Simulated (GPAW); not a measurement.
Crystal: AgRh.

```xyz
2
Lattice="2.7776 0.0000 0.0000 -1.3888 2.4055 0.0000 0.0000 0.0000 4.8086" Properties=species:S:1:pos:R:3 pbc="T T T"
Ag    0.0000    0.0000    2.4043
Rh    1.3888    0.8018    0.0000
```

The cell comes from a database or a generator and needn't be the stable form of this composition.

```yaml
Program: GPAW 26.7.0
Task: relaxation of cell and atoms
Functional: PBEsol
Dispersion: D4
Potentials_or_basis: PAW data sets generated in the run's folder for this functional
Cutoff: 600 eV
Basis: pw
k_mesh: 8 × 8 × 4
Occupations: fermi-dirac, width 0.05 eV
Spin: no spin polarisation
```

At the start: pressure -13.2 GPa; volume 16.06 Å³/atom.

Problem. How do energy, volume and symmetry change on relaxing?

Solution. Over 6 steps the energy falls by 58.9 meV/atom and the volume is 14.79 Å³/atom (-7.9 %); space group P-6m2 (No. 187, to 0.05 Å).

Step by step:
```tsv
step	energy change (eV)	largest force (eV/Å)	pressure (GPa)	volume (Å³)
1	0.0000	0.0000	-13.20	32.13
2	-0.0640	0.0000	-9.31	31.23
3	-0.1146	0.0000	1.81	29.34
4	-0.1163	0.0000	-0.07	29.60
5	-0.1167	0.0000	-0.16	29.61
6	-0.1178	0.0000	-0.05	29.58
```

Final structure:
```xyz
2
Lattice="2.7168 0.0000 0.0000 -1.3584 2.3528 0.0000 0.0000 0.0000 4.6272" Properties=species:S:1:pos:R:3 pbc="T T T"
Ag    0.0000    0.0000    2.3136
Rh    1.3584    0.7843    0.0000
```

Caveat: the real-space grid changes only in steps as the cell moves; pairwise dispersion overbinds metals, which lowers pressure and volume.

Time and hardware: the PBEsol+D4 cell relaxation behind this (2 atoms in its input) took 89 s of wall time on one thread of Intel Xeon Platinum 8488C (Sapphire Rapids). The host was shared with other jobs, which can slow a run.
